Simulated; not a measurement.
# Molecular dynamics of Zn6PH3O6

The input (input.yaml):

```yaml
crystal:
  lattice:
    - [5.634881, 0.0, 0.0]
    - [-2.81744, 5.455453, 0.0]
    - [0.0, 0.0, 19.46824]
  atoms:
    - { symbol: Zn, position: [0.3333333, 0.0, 0.0513657] }
    - { symbol: Zn, position: [0.4388929, 0.5444525, 0.0912424] }
    - { symbol: O, position: [0.1612275, 0.6557883, 0.0814965] }
    - { symbol: O, position: [0.2667871, 0.2002409, 0.1213732] }
    - { symbol: Zn, position: [0.8777859, 0.0889051, 0.1311191] }
    - { symbol: Zn, position: [0.9833455, 0.6333576, 0.1709958] }
    - { symbol: O, position: [0.7056801, 0.7446934, 0.1612499] }
    - { symbol: O, position: [0.8112397, 0.289146, 0.2011267] }
    - { symbol: Zn, position: [0.4222384, 0.1778102, 0.2108725] }
    - { symbol: Zn, position: [0.527798, 0.7222627, 0.2507492] }
    - { symbol: O, position: [0.2501326, 0.8335985, 0.2410034] }
    - { symbol: O, position: [0.3556922, 0.3780511, 0.2808801] }
    - { symbol: P, position: [0.2873756, 0.0916664, 0.4233085] }
    - { symbol: H, position: [0.5670259, 0.170853, 0.4342494] }
    - { symbol: H, position: [0.1885219, 0.2667999, 0.4342494] }
    - { symbol: H, position: [0.106579, -0.1626536, 0.4342494] }
basis:
  ecutwfc: 420.0
kpoints:
  mp_grid: { grid: [2, 2, 1] }
hamiltonian:
  xc: pbesol
  pseudopotentials: { kind: paw, paw: { folder: soft_1 } }
scf:
  occupations: { method: fermi_dirac, width: 0.02 }
  lower_state_search: "off"
md:
  timestep: 0.5
  n_steps: 260
  ensemble: nve
  initial_velocities: zero
  seed: 881484
  initial_site_velocities:
    - { site: 12, velocity: [0.018756, 0.0, -0.022352] }
    - { site: 13, velocity: [0.018756, 0.0, -0.022352] }
    - { site: 14, velocity: [0.018756, 0.0, -0.022352] }
    - { site: 15, velocity: [0.018756, 0.0, -0.022352] }
  constraints: [{ sites: [0] }]
```

Launched with:

```bash
$ dft run input.yaml --threads 1 --pin off --max-ram 3072MiB --backend cpu --events-out ev --progress --plain --runs-dir out
```

It starts from an unrelaxed structure (largest force component 1.96 eV/Å).

Output, in part (step lines):

```
md step     0: t =     0.00 fs  T =   773.6 K  F+E_penalty+E_count = -23829.76952939 eV  E_kin = 1.500004 eV  conserved = -23828.26952545 eV  (23 SCF iters)
md step     1: t =     0.50 fs  T =   778.1 K  F+E_penalty+E_count = -23829.77824535 eV  E_kin = 1.508696 eV  conserved = -23828.26954931 eV  (9 SCF iters)
md step     2: t =     1.00 fs  T =   787.1 K  F+E_penalty+E_count = -23829.79570905 eV  E_kin = 1.526095 eV  conserved = -23828.26961365 eV  (8 SCF iters)
md step     3: t =     1.50 fs  T =   800.0 K  F+E_penalty+E_count = -23829.82090191 eV  E_kin = 1.551193 eV  conserved = -23828.26970843 eV  (9 SCF iters)
md step     4: t =     2.00 fs  T =   816.2 K  F+E_penalty+E_count = -23829.85232872 eV  E_kin = 1.582511 eV  conserved = -23828.26981755 eV  (9 SCF iters)
md step     5: t =     2.50 fs  T =   834.7 K  F+E_penalty+E_count = -23829.88827936 eV  E_kin = 1.618360 eV  conserved = -23828.26991963 eV  (4 SCF iters)
md step     6: t =     3.00 fs  T =   854.7 K  F+E_penalty+E_count = -23829.92716692 eV  E_kin = 1.657176 eV  conserved = -23828.26999097 eV  (3 SCF iters)
md step     7: t =     3.50 fs  T =   875.7 K  F+E_penalty+E_count = -23829.96789888 eV  E_kin = 1.697889 eV  conserved = -23828.27001033 eV  (3 SCF iters)
[... lines left out ...]
md step   259: t =   129.50 fs  T =  2134.5 K  F+E_penalty+E_count = -23832.40960657 eV  E_kin = 4.138609 eV  conserved = -23828.27099762 eV  (5 SCF iters)
md step   260: t =   130.00 fs  T =  2137.6 K  F+E_penalty+E_count = -23832.41562457 eV  E_kin = 4.144663 eV  conserved = -23828.27096129 eV  (10 SCF iters)
```

The steps, from the saved trajectory:

```json
{"time (fs)": "0.0", "T (K)": "774", "potential energy less start (eV)": "0.000", "conserved less start (meV/atom)": "0.00"}
{"time (fs)": "4.0", "T (K)": "898", "potential energy less start (eV)": "-0.241", "conserved less start (meV/atom)": "-0.03"}
{"time (fs)": "8.0", "T (K)": "1201", "potential energy less start (eV)": "-0.829", "conserved less start (meV/atom)": "-0.01"}
{"time (fs)": "12.0", "T (K)": "1627", "potential energy less start (eV)": "-1.655", "conserved less start (meV/atom)": "-0.09"}
{"time (fs)": "16.0", "T (K)": "1810", "potential energy less start (eV)": "-2.010", "conserved less start (meV/atom)": "-0.09"}
{"time (fs)": "20.0", "T (K)": "1751", "potential energy less start (eV)": "-1.896", "conserved less start (meV/atom)": "-0.07"}
{"time (fs)": "24.0", "T (K)": "1757", "potential energy less start (eV)": "-1.907", "conserved less start (meV/atom)": "0.00"}
{"time (fs)": "28.0", "T (K)": "2155", "potential energy less start (eV)": "-2.680", "conserved less start (meV/atom)": "-0.10"}
{"time (fs)": "32.0", "T (K)": "2339", "potential energy less start (eV)": "-3.036", "conserved less start (meV/atom)": "-0.09"}
{"time (fs)": "36.0", "T (K)": "2241", "potential energy less start (eV)": "-2.847", "conserved less start (meV/atom)": "-0.07"}
{"time (fs)": "40.0", "T (K)": "2005", "potential energy less start (eV)": "-2.388", "conserved less start (meV/atom)": "-0.01"}
{"time (fs)": "44.0", "T (K)": "1969", "potential energy less start (eV)": "-2.318", "conserved less start (meV/atom)": "-0.02"}
{"time (fs)": "48.0", "T (K)": "2101", "potential energy less start (eV)": "-2.574", "conserved less start (meV/atom)": "-0.03"}
{"time (fs)": "52.0", "T (K)": "2318", "potential energy less start (eV)": "-2.995", "conserved less start (meV/atom)": "-0.07"}
{"time (fs)": "56.0", "T (K)": "2310", "potential energy less start (eV)": "-2.980", "conserved less start (meV/atom)": "-0.10"}
{"time (fs)": "60.0", "T (K)": "1988", "potential energy less start (eV)": "-2.355", "conserved less start (meV/atom)": "-0.03"}
{"time (fs)": "64.0", "T (K)": "1780", "potential energy less start (eV)": "-1.951", "conserved less start (meV/atom)": "-0.02"}
{"time (fs)": "68.0", "T (K)": "1846", "potential energy less start (eV)": "-2.080", "conserved less start (meV/atom)": "-0.06"}
{"time (fs)": "72.0", "T (K)": "1891", "potential energy less start (eV)": "-2.167", "conserved less start (meV/atom)": "-0.09"}
{"time (fs)": "76.0", "T (K)": "1733", "potential energy less start (eV)": "-1.861", "conserved less start (meV/atom)": "-0.05"}
{"time (fs)": "80.0", "T (K)": "1628", "potential energy less start (eV)": "-1.657", "conserved less start (meV/atom)": "-0.04"}
{"time (fs)": "84.0", "T (K)": "1653", "potential energy less start (eV)": "-1.706", "conserved less start (meV/atom)": "-0.04"}
{"time (fs)": "88.0", "T (K)": "1810", "potential energy less start (eV)": "-2.009", "conserved less start (meV/atom)": "-0.02"}
{"time (fs)": "92.0", "T (K)": "2140", "potential energy less start (eV)": "-2.650", "conserved less start (meV/atom)": "-0.07"}
{"time (fs)": "96.0", "T (K)": "2331", "potential energy less start (eV)": "-3.021", "conserved less start (meV/atom)": "-0.11"}
{"time (fs)": "100.0", "T (K)": "2158", "potential energy less start (eV)": "-2.685", "conserved less start (meV/atom)": "-0.06"}
{"time (fs)": "104.0", "T (K)": "2009", "potential energy less start (eV)": "-2.395", "conserved less start (meV/atom)": "0.00"}
{"time (fs)": "108.0", "T (K)": "2179", "potential energy less start (eV)": "-2.725", "conserved less start (meV/atom)": "-0.05"}
{"time (fs)": "112.0", "T (K)": "2368", "potential energy less start (eV)": "-3.094", "conserved less start (meV/atom)": "-0.10"}
{"time (fs)": "116.0", "T (K)": "2201", "potential energy less start (eV)": "-2.768", "conserved less start (meV/atom)": "-0.06"}
{"time (fs)": "120.0", "T (K)": "1972", "potential energy less start (eV)": "-2.324", "conserved less start (meV/atom)": "-0.03"}
{"time (fs)": "124.0", "T (K)": "1987", "potential energy less start (eV)": "-2.353", "conserved less start (meV/atom)": "-0.04"}
{"time (fs)": "128.0", "T (K)": "2106", "potential energy less start (eV)": "-2.584", "conserved less start (meV/atom)": "-0.08"}
```

The run went to its last step. The conserved energy stayed within 0.13 meV per atom of its start (net change -0.09 meV per atom), so the integration is sound. A run of 0.13 ps of so small a system gives no equilibrium averages. Limits of this set-up: coarse k mesh, thin slab, slab without dipole correction, no dispersion correction for a molecule that may bind weakly, PAW files made for another functional.

Mean squared displacements from the first frame to the last: Zn 0.19 Å², O 1.23 Å², P 12.12 Å², H 18.89 Å².

Last frame:

```xyz
16
Lattice="5.6349 0.0000 0.0000 -2.8174 5.4555 0.0000 0.0000 0.0000 19.4682" Properties=species:S:1:pos:R:3
Zn 1.878 0.000 1.000
Zn 0.768 3.208 1.677
O 0.343 4.469 0.336
O 0.932 1.333 1.802
Zn 5.014 0.528 2.485
Zn 3.567 3.274 2.983
O 1.891 4.225 3.250
O 3.507 1.352 2.849
Zn 2.271 1.336 4.265
Zn 0.540 3.654 4.469
O -0.896 4.426 3.677
O 1.591 2.560 5.488
P 4.198 0.134 6.256
H 3.885 1.316 7.120
H 4.608 -0.736 7.390
H 5.302 0.461 5.429
```

Time of the run: 27 min on 1 thread of Arm Neoverse V2 (shared host), peak memory 0.86 GiB.
